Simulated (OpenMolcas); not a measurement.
# Ag³⁺ among point charges: CASSCF and CASPT2 levels and susceptibility

Aim: the splitting of the states of Ag³⁺ in the field of 5 point charges, its lowest levels with spin-orbit coupling and its magnetic susceptibility.

The numbers are computed with OpenMolcas 26.06 (state-averaged CASSCF and CASPT2, spin-orbit coupling by RASSI with atomic mean-field integrals), except any that are marked as measured or tabulated.

## (1) Starting point

- Species: Ag³⁺ (silver, Z = 47, 44 electrons)
- Basis: ANO-RCC-VDZP [6s5p3d1f], 43 functions
- Scalar Hamiltonian: DKH2, point nucleus
- Inactive shells: 1s 2s 2p 3s 3p 3d 4s 4p
- Active space: 8 electrons in 5 orbitals (4d)
- Some configurations of this space: 4d⁸
- Orbitals: optimised for each spin and parity, averaged over all roots

Outer shells as boxes (Hund's rule):

4d8
```
4d [↑↓][↑↓][↑↓][↑ ][↑ ]
```

The ion sits among 5 point charges of -2 e arranged as a trigonal bipyramid (D3h), 2.17 Å from the ion, with the axial distance 1.888 Å.

Each step is its own input file, run in one work folder so that later steps find the files of earlier ones. Labels, J, g values, rates, χT and fits are worked out afterwards by a script from the matrices that RASSI stores.

## (2) Basis and integrals

a.inp

```
&GATEWAY
Coord
1

Ag 0.0 0.0 0.0
Basis=ANO-RCC-VDZP
Group=NoSym
NoMove
AngMom=0.0 0.0 0.0
AMFI
XField
5 Angstrom 0
2.170000 0.000000 0.000000 -2.000000
-1.085000 1.879275 0.000000 -2.000000
-1.085000 -1.879275 0.000000 -2.000000
0.000000 0.000000 1.887900 -2.000000
0.000000 0.000000 -1.887900 -2.000000
&SEWARD
```

Run with:

```
$ OMP_NUM_THREADS=1 MOLCAS_MEM=1689 MOLCAS_PROJECT=a pymolcas a.inp > a.log
```

The program printed:

```text
Basis set label: AG.ANO-RCC...6S5P3D1F.

      Electronic valence basis set:
      ------------------
      Associated Effective Charge  47.000000 au
      Associated Actual Charge     47.000000 au
      Nuclear Model: Point charge

      Shell  nPrim  nBasis  Cartesian Spherical Contaminant
         s      21       6        X
         p      18       5        X
         d      13       3                 X
         f       6       1                 X
                  Relativistic Douglas-Kroll-Hess integrals:
                    - DKH order of Hamiltonian: 2
                    - DKH order of Properties : 0
                  Atomic mean-field integrals
```

## (3) CASSCF: triplets, 10 roots

a.inp

```
&RASSCF
FileOrb=start.orb
Symmetry=1
Spin=3
nActEl=8 0 0
Inactive=18
Ras2=5
CIRoot=10 10 1
SDav=10
CIMx=300
Iter=120 100
PrWF=0.3
OrbListing=Nothing
MaxOrb=0
>>> COPY $Project.JobIph JOB001
```

start.orb holds the contracted functions of the basis, ordered by shell, or the orbitals of the step before.

The program printed:

```text
Wave function specifications:
      -----------------------------

      Number of closed shell electrons          36
      Number of electrons in active shells       8
      Max number of holes in RAS1 space          0
      Max nr of electrons in RAS3 space          0
      Number of inactive orbitals               18
      Number of active orbitals                  5
      Number of secondary orbitals              20
      Spin quantum number                      1.0
      State symmetry                             1
Orbital specifications:
      -----------------------

      Symmetry species                           1
                                                 a
      Frozen orbitals                            0
      Inactive orbitals                         18
      Active orbitals                            5
      RAS1 orbitals                              0
      RAS2 orbitals                              5
      RAS3 orbitals                              0
      Secondary orbitals                        20
      Deleted orbitals                           0
      Number of basis functions                 43
      Number of CSFs                            10
      Number of root(s) required                10
      Iter CI   SX   CI       RASSCF       Energy    max ROT     max BLB   max BLB  Level Ln srch  Step   QN
          iter iter root      energy       change     param      element    value   shift minimum  type update
 Nr of preliminary CI iterations:   1
      Total energies have been shifted. Add                -5000.00 au
        1   1    8    0  -317.14177793    0.00E+00   1.40E-01*  21  34 1  5.70E-01*  0.00   0.00    SX    NO
        2   1    8    0  -317.37402463   -2.32E-01*  4.45E-02   16  29 1  2.06E-01*  0.08   0.00    SX    NO
        3   1    8    0  -317.40202840   -2.80E-02*  2.38E-02   21  34 1  8.21E-02*  0.00   0.00    SX    NO
        4   1    7    0  -317.40782665   -5.80E-03*  1.30E-02   16  29 1  4.45E-02*  0.02   0.00    SX    NO
        5   1    7    0  -317.40951896   -1.69E-03*  4.57E-03   18  31 1 -2.47E-02*  0.00   0.65    QN   YES
        6   1    6    0  -317.41024652   -7.28E-04* -6.99E-04   21  24 1  8.80E-04*  0.00   1.02    QN   YES
        7   1    5    0  -317.41024853   -2.01E-06* -3.46E-04   21  24 1  3.08E-04*  0.00   1.37    QN   YES
        8   1    4    0  -317.41024875   -2.19E-07* -1.31E-05   21  34 1 -2.95E-05   0.00   1.03    QN   YES
        9   1    4    0  -317.41024875   -8.19E-10   2.23E-06   21  34 1 -4.26E-06   0.00   1.15    QN   YES
      Convergence after  9 iterations
       10   1    4    0  -317.41024875   -3.55E-11   2.23E-06   23  26 1 -4.95E-07   0.00   1.15    QN   YES
      Natural orbitals and occupation numbers for root  1
      sym 1:   1.000000   1.000000   2.000000   2.000000   2.000000
      Natural orbitals and occupation numbers for root  2
      sym 1:   2.000000   2.000000   1.000000   2.000000   1.000000
      Natural orbitals and occupation numbers for root  3
      sym 1:   1.886465   1.113535   1.886465   1.113535   2.000000
::    RASSCF root number  1 Total energy:  -5317.44932332
::    RASSCF root number  2 Total energy:  -5317.44932332
::    RASSCF root number  3 Total energy:  -5317.44703997
::    RASSCF root number  4 Total energy:  -5317.44703997
::    RASSCF root number  5 Total energy:  -5317.42762466
::    RASSCF root number  6 Total energy:  -5317.41182045
::    RASSCF root number  7 Total energy:  -5317.41177773
::    RASSCF root number  8 Total energy:  -5317.36570767
::    RASSCF root number  9 Total energy:  -5317.36570767
::    RASSCF root number 10 Total energy:  -5317.32712275
```

## (4) Reference wave functions, singlets, 15 roots

a.inp

```
&RASSCF
FileOrb=start.orb
Symmetry=1
Spin=1
nActEl=8 0 0
Inactive=18
Ras2=5
CIRoot=15 15 1
SDav=15
CIMx=300
Iter=120 100
PrWF=0.3
OrbListing=Nothing
MaxOrb=0
>>> COPY $Project.JobIph JOB002
```

Run with:

```
$ OMP_NUM_THREADS=1 MOLCAS_MEM=1689 MOLCAS_PROJECT=a pymolcas a.inp > a.log
```

The program printed:

```text
Wave function specifications:
      -----------------------------

      Number of closed shell electrons          36
      Number of electrons in active shells       8
      Max number of holes in RAS1 space          0
      Max nr of electrons in RAS3 space          0
      Number of inactive orbitals               18
      Number of active orbitals                  5
      Number of secondary orbitals              20
      Spin quantum number                      0.0
      State symmetry                             1
Orbital specifications:
      -----------------------

      Symmetry species                           1
                                                 a
      Frozen orbitals                            0
      Inactive orbitals                         18
      Active orbitals                            5
      RAS1 orbitals                              0
      RAS2 orbitals                              5
      RAS3 orbitals                              0
      Secondary orbitals                        20
      Deleted orbitals                           0
      Number of basis functions                 43
      Number of CSFs                            15
      Number of root(s) required                15
      Iter CI   SX   CI       RASSCF       Energy    max ROT     max BLB   max BLB  Level Ln srch  Step   QN
          iter iter root      energy       change     param      element    value   shift minimum  type update
 Nr of preliminary CI iterations:   1
      Total energies have been shifted. Add                -5000.00 au
        1   1    6    0  -317.33992917    0.00E+00  -2.26E-03   22  35 1 -7.17E-03*  0.00   0.00    SX    NO
        2   1    6    0  -317.33998946   -6.03E-05*  8.91E-04   18  31 1 -4.12E-03*  0.00   0.00    SX    NO
        3   1    6    0  -317.33999933   -9.87E-06*  5.57E-04   22  35 1 -1.77E-03*  0.00   0.00    SX    NO
        4   1    6    0  -317.34000233   -3.00E-06*  3.10E-04   18  31 1 -1.09E-03*  0.00   0.00    SX    NO
        5   1    6    0  -317.34000329   -9.61E-07*  1.12E-04   16  29 1  6.01E-04*  0.00   0.64    QN   YES
        6   1    3    0  -317.34000374   -4.56E-07* -4.01E-06   21  24 1  5.17E-06   0.00   1.00    QN   YES
        7   1    3    0  -317.34000374   -1.29E-10  -2.25E-06   21  24 1  1.90E-06   0.00   1.28    QN   YES
      Convergence after  7 iterations
        8   1    3    0  -317.34000374   -8.19E-12  -2.25E-06   16  29 1  5.71E-08   0.00   1.28    QN   YES
      Natural orbitals and occupation numbers for root  1
      sym 1:   1.914128   1.990473   0.190797   1.990473   1.914128
      Natural orbitals and occupation numbers for root  2
      sym 1:   1.954652   1.045348   1.045348   1.954652   2.000000
      Natural orbitals and occupation numbers for root  3
      sym 1:   1.954652   1.045348   1.045348   1.954652   2.000000
::    RASSCF root number  1 Total energy:  -5317.41468691
::    RASSCF root number  2 Total energy:  -5317.38615571
::    RASSCF root number  3 Total energy:  -5317.38615571
::    RASSCF root number  4 Total energy:  -5317.38202202
::    RASSCF root number  5 Total energy:  -5317.38202202
::    RASSCF root number  6 Total energy:  -5317.34600260
::    RASSCF root number  7 Total energy:  -5317.34600260
::    RASSCF root number  8 Total energy:  -5317.34357995
::    RASSCF root number  9 Total energy:  -5317.34357995
::    RASSCF root number 10 Total energy:  -5317.34112398
::    RASSCF root number 11 Total energy:  -5317.31993728
::    RASSCF root number 12 Total energy:  -5317.31980375
::    RASSCF root number 13 Total energy:  -5317.29885172
::    RASSCF root number 14 Total energy:  -5317.29885172
::    RASSCF root number 15 Total energy:  -5317.19128022
```

## (5) RASSI: spin-orbit coupling between the states

a.inp

```
&RASSI
NrOfJobIphs=2 10 15
1 2 3 4 5 6 7 8 9 10
1 2 3 4 5 6 7 8 9 10 11 12 13 14 15
IphNames
JOB001
JOB002
EJob
SpinOrbit
DIPRint=1.0
SOCoupling=1000.0
Subsets=2
Property=9
'ANGMOM' 1 'ANGMOM' 2 'ANGMOM' 3 'MLTPL  1' 1 'MLTPL  1' 2 'MLTPL  1' 3
'AMFI' 1 'AMFI' 2 'AMFI' 3
SOProperty=3
'ANGMOM' 1 'ANGMOM' 2 'ANGMOM' 3
```

The program printed:

```text
SPIN-FREE ENERGIES:
  (Shifted by EMIN (a.u.) =      -5317.4493233215)

 SF State       Relative EMIN(au)   Rel lowest level(eV)    D:o, cm**(-1)      L_eff

     1             0.0000000000        0.0000000000              0.0000         3.0
     2             0.0000000014        0.0000000371              0.0003         3.0
     3             0.0022833523        0.0621331823            501.1379         2.8
     4             0.0022833523        0.0621331823            501.1379         2.8
     5             0.0216986653        0.5904507616           4762.3066         2.9
    11             0.0346364074        0.9425046591           7601.8127         3.1
     6             0.0375028682        1.0205050331           8230.9282         3.0
     7             0.0375455873        1.0216674781           8240.3039         3.0
    12             0.0631676148        1.7188783644          13863.6890         3.3
    13             0.0631676148        1.7188783644          13863.6890         3.3
    14             0.0673012984        1.8313616255          14770.9277         2.1
    15             0.0673012994        1.8313616530          14770.9279         2.1
     8             0.0836156475        2.2752976792          18351.5134         1.4
     9             0.0836156482        2.2752976988          18351.5136         1.4
    16             0.1033207229        2.8115000974          22676.2776         3.9
    17             0.1033207229        2.8115000974          22676.2776         3.9
    18             0.1057433671        2.8774236042          23207.9865         2.9
    19             0.1057433671        2.8774236042          23207.9865         2.9
    20             0.1081993446        2.9442541564          23747.0113         3.1
    10             0.1222005706        3.3252469267          26819.9252         1.1
    21             0.1293860379        3.5207734531          28396.9530         4.0
    22             0.1295195677        3.5244069821          28426.2594         4.0
    23             0.1504716040        4.0945409352          33024.6998         4.0
    24             0.1504716040        4.0945409352          33024.6998         4.0
    25             0.2580430981        7.0217104111          56633.9138         0.2
     Dipole printing threshold changed to   1.00000000E+00

++ Dipole transition strengths (spin-free states):
   -----------------------------------------------
     for osc. strength at least  1.00000000E+00

  ( Max oscillator strength is only    3.5816811904554252E-005 )
--
Eigenvalues of complex Hamiltonian:
   -----------------------------------
  (Shifted by EMIN (a.u.) =      -5317.4493233215)

 SO State       Relative EMIN(au)   Rel lowest level(eV)    D:o, cm**(-1)     J-value

     1            -0.0120200326        0.0000000000              0.0000         3.4
     2            -0.0120200318        0.0000000197              0.0002         3.4
     3            -0.0109547281        0.0289884100            233.8073         2.7
     4            -0.0109540005        0.0290082113            233.9670         2.7
     5            -0.0083734789        0.0992277790            800.3260         3.6
     6            -0.0083734790        0.0992277765            800.3260         3.6
     7            -0.0061989077        0.1584008782           1277.5892         3.6
     8             0.0060312210        0.4911996328           3961.7922         2.0
     9             0.0060312216        0.4911996492           3961.7924         2.0
    10             0.0068238874        0.5127691847           4135.7624         2.8
    11             0.0121429340        0.6575078173           5303.1582         2.4
    12             0.0121429342        0.6575078211           5303.1582         2.4
    13             0.0232889183        0.9608054988           7749.4190         1.6
    14             0.0232889183        0.9608054988           7749.4190         1.6
    15             0.0241132911        0.9832378270           7930.3479         2.6
    16             0.0250322483        1.0082439251           8132.0357         2.4
    17             0.0250322483        1.0082439252           8132.0357         2.4
    18             0.0387885118        1.3825709265          11151.1866         1.5
    19             0.0388297592        1.3836933237          11160.2393         1.5
    20             0.0423555531        1.4796350643          11934.0616         2.9
    21             0.0443608095        1.5342008709          12374.1645         1.4
    22             0.0443608102        1.5342008887          12374.1647         1.4
    23             0.0630912680        2.0438826099          16485.0250         2.9
    24             0.0630912682        2.0438826158          16485.0250         2.9
    25             0.0683149000        2.1860248804          17631.4797         1.3
    26             0.0683149004        2.1860248900          17631.4798         1.3
    27             0.0808207219        2.5263256279          20376.1904         2.5
    28             0.0808207221        2.5263256347          20376.1904         2.5
    29             0.0850819065        2.6422783697          21311.4123         1.8
    30             0.0875912762        2.7105617969          21862.1553         1.3
    31             0.0875912769        2.7105618163          21862.1554         1.3
    32             0.0880959997        2.7242960245          21972.9293         1.4
    33             0.1043327119        3.1661194712          25536.4757         3.4
    34             0.1043327120        3.1661194724          25536.4757         3.4
    35             0.1077166798        3.2582019269          26279.1708         2.7
    36             0.1098463105        3.3161521310          26746.5707         2.3
    37             0.1098463106        3.3161521346          26746.5707         2.3
    38             0.1251701016        3.7331337311          30109.7541         1.5
    39             0.1251701016        3.7331337290          30109.7541         1.5
    40             0.1253202448        3.7372193335          30142.7067         1.9
    41             0.1300349802        3.8655138212          31177.4716         2.8
Weights of the five most important spin-orbit-free states for each spin-orbit state.

 SO State  Total energy (au)           Spin-free states, spin, and weights
 -------------------------------------------------------------------------------------------------------
    1        -0.012020       1 1.0  0.4576    3 1.0  0.2634    4 1.0  0.2634   17 0.0  0.0063    6 1.0  0.0043
    2        -0.012020       2 1.0  0.4576    3 1.0  0.2634    4 1.0  0.2634   16 0.0  0.0063    6 1.0  0.0043
    3        -0.010955       1 1.0  0.4834    2 1.0  0.4834    6 1.0  0.0293   22 0.0  0.0039    4 1.0  0.0000
    4        -0.010954       1 1.0  0.4834    2 1.0  0.4834    7 1.0  0.0292   21 0.0  0.0039    3 1.0  0.0000
    5        -0.008373       4 1.0  0.6386    2 1.0  0.1222    1 1.0  0.1222    5 1.0  0.1020   13 0.0  0.0137
    6        -0.008373       3 1.0  0.6386    2 1.0  0.1222    1 1.0  0.1222    5 1.0  0.1020   12 0.0  0.0137
    7        -0.006199       4 1.0  0.3568    3 1.0  0.3568    5 1.0  0.2023   11 0.0  0.0838   25 0.0  0.0001
    8         0.006031       1 1.0  0.5070    3 1.0  0.2278    4 1.0  0.2278   15 0.0  0.0253    6 1.0  0.0037
    9         0.006031       2 1.0  0.5070    4 1.0  0.2278    3 1.0  0.2278   14 0.0  0.0253    6 1.0  0.0037
   10         0.006824       3 1.0  0.5000    4 1.0  0.5000    8 1.0  0.0000    9 1.0  0.0000    2 1.0  0.0000
   11         0.012143       2 1.0  0.3565    1 1.0  0.3565    4 1.0  0.1510    5 1.0  0.1257   19 0.0  0.0057
   12         0.012143       2 1.0  0.3565    1 1.0  0.3565    3 1.0  0.1510    5 1.0  0.1257   18 0.0  0.0057
```

Time for these steps: 5.6 s (1 thread of Arm Neoverse V1, shared host).

Spin-free states, with their symmetry labels:

```
state  degeneracy  E (cm-1)  free-ion L (%)
   3E           2         0         F (100)
   3E           2       501          F (86)
  3A2           1      4762          F (97)
  1A1           1      7602          G (49)
  3A1           1      8231         F (100)
  3A2           1      8240         F (100)
   1E           2     13864          G (59)
   1E           2     14771          D (96)
   3E           2     18352          P (86)
   1E           2     22676          G (96)
   1E           2     23208          D (59)
  1A1           1     23747          G (51)
  3A2           1     26820          P (97)
  1A1           1     28397         G (100)
  1A2           1     28426         G (100)
   1E           2     33025         G (100)
  1A1           1     56634          S (96)
```

With spin-orbit coupling:

| E (cm-1) | Degeneracy | Label | 2S+1 | g |
| --- | --- | --- | --- | --- |
| 0.0 | 2 | E | 3 | 0.00 0.00 5.03 |
| 233.8 | 1 | A2 | 3 |  |
| 234.0 | 1 | A1 | 3 |  |
| 800.3 | 2 | E | 3 | 0.00 0.00 1.71 |
| 1278 | 1 | A1 | 3 |  |
| 3962 | 2 | E | 3 | 0.00 0.00 4.90 |
| 4136 | 1 | A2 | 3 |  |
| 5303 | 2 | E | 3 | 0.00 0.00 0.81 |
| 7749 | 2 | E | 3 | 0.00 0.00 9.98 |
| 7930 | 1 | A1 | 3 |  |
| 8132 | 2 | E | 3 | 0.00 0.00 3.44 |
| 11151 | 1 | A2 | 3 |  |
| 11160 | 1 | A1 | 3 |  |
| 11934 | 1 | A1 | 1 |  |
| 12374 | 2 | E | 3 | 0.00 0.00 2.64 |
| 16485 | 2 | E | 1 | 0.00 0.00 2.05 |
| 17631 | 2 | E | 3 | 0.00 0.00 4.23 |
| 20376 | 2 | E | 3 | 0.00 0.00 2.03 |
| 21311 | 1 | A1 | 3 |  |
| 21862 | 2 | E | 3 | 0.00 0.00 5.16 |
| 21973 | 1 | A2 | 3 |  |
| 25536 | 2 | E | 1 | 0.00 0.00 4.00 |
| 26279 | 1 | A1 | 1 |  |
| 26747 | 2 | E | 1 | 0.00 0.00 2.18 |

Labels of spin-orbit levels are those of the rotation subgroup (D3 for D3h). Principal g values are given for doublets only; a zero marks a field direction without first-order Zeeman splitting.

Powder χT (cm³ K/mol): 0.81 at 2 K, 0.84 at 5 K, 0.89 at 10 K, 0.99 at 20 K, 1.29 at 50 K, 1.76 at 100 K, 2.14 at 150 K, 2.42 at 200 K, 2.62 at 250 K, 2.76 at 300 K.

Orbitals of the lowest block (energies include the constant potential of the surroundings):

```
shell     space  energy (hartree)  mean occupation  ⟨r²⟩ (bohr²)
   1s  inactive         -940.8527            2.000       0.00127
   2s  inactive         -140.7506            2.000        0.0213
   2p  inactive         -125.9752            6.000        0.0169
   3s  inactive          -26.2586            2.000         0.154
   3p  inactive          -21.2671            6.000         0.155
   3d  inactive          -13.3714           10.000         0.142
   4s  inactive           -3.1466            2.000         0.948
   4p  inactive           -1.5943            6.000          1.12
   4d      RAS2                              8.000          1.97
```

(Part 1 of 2 ends here.)
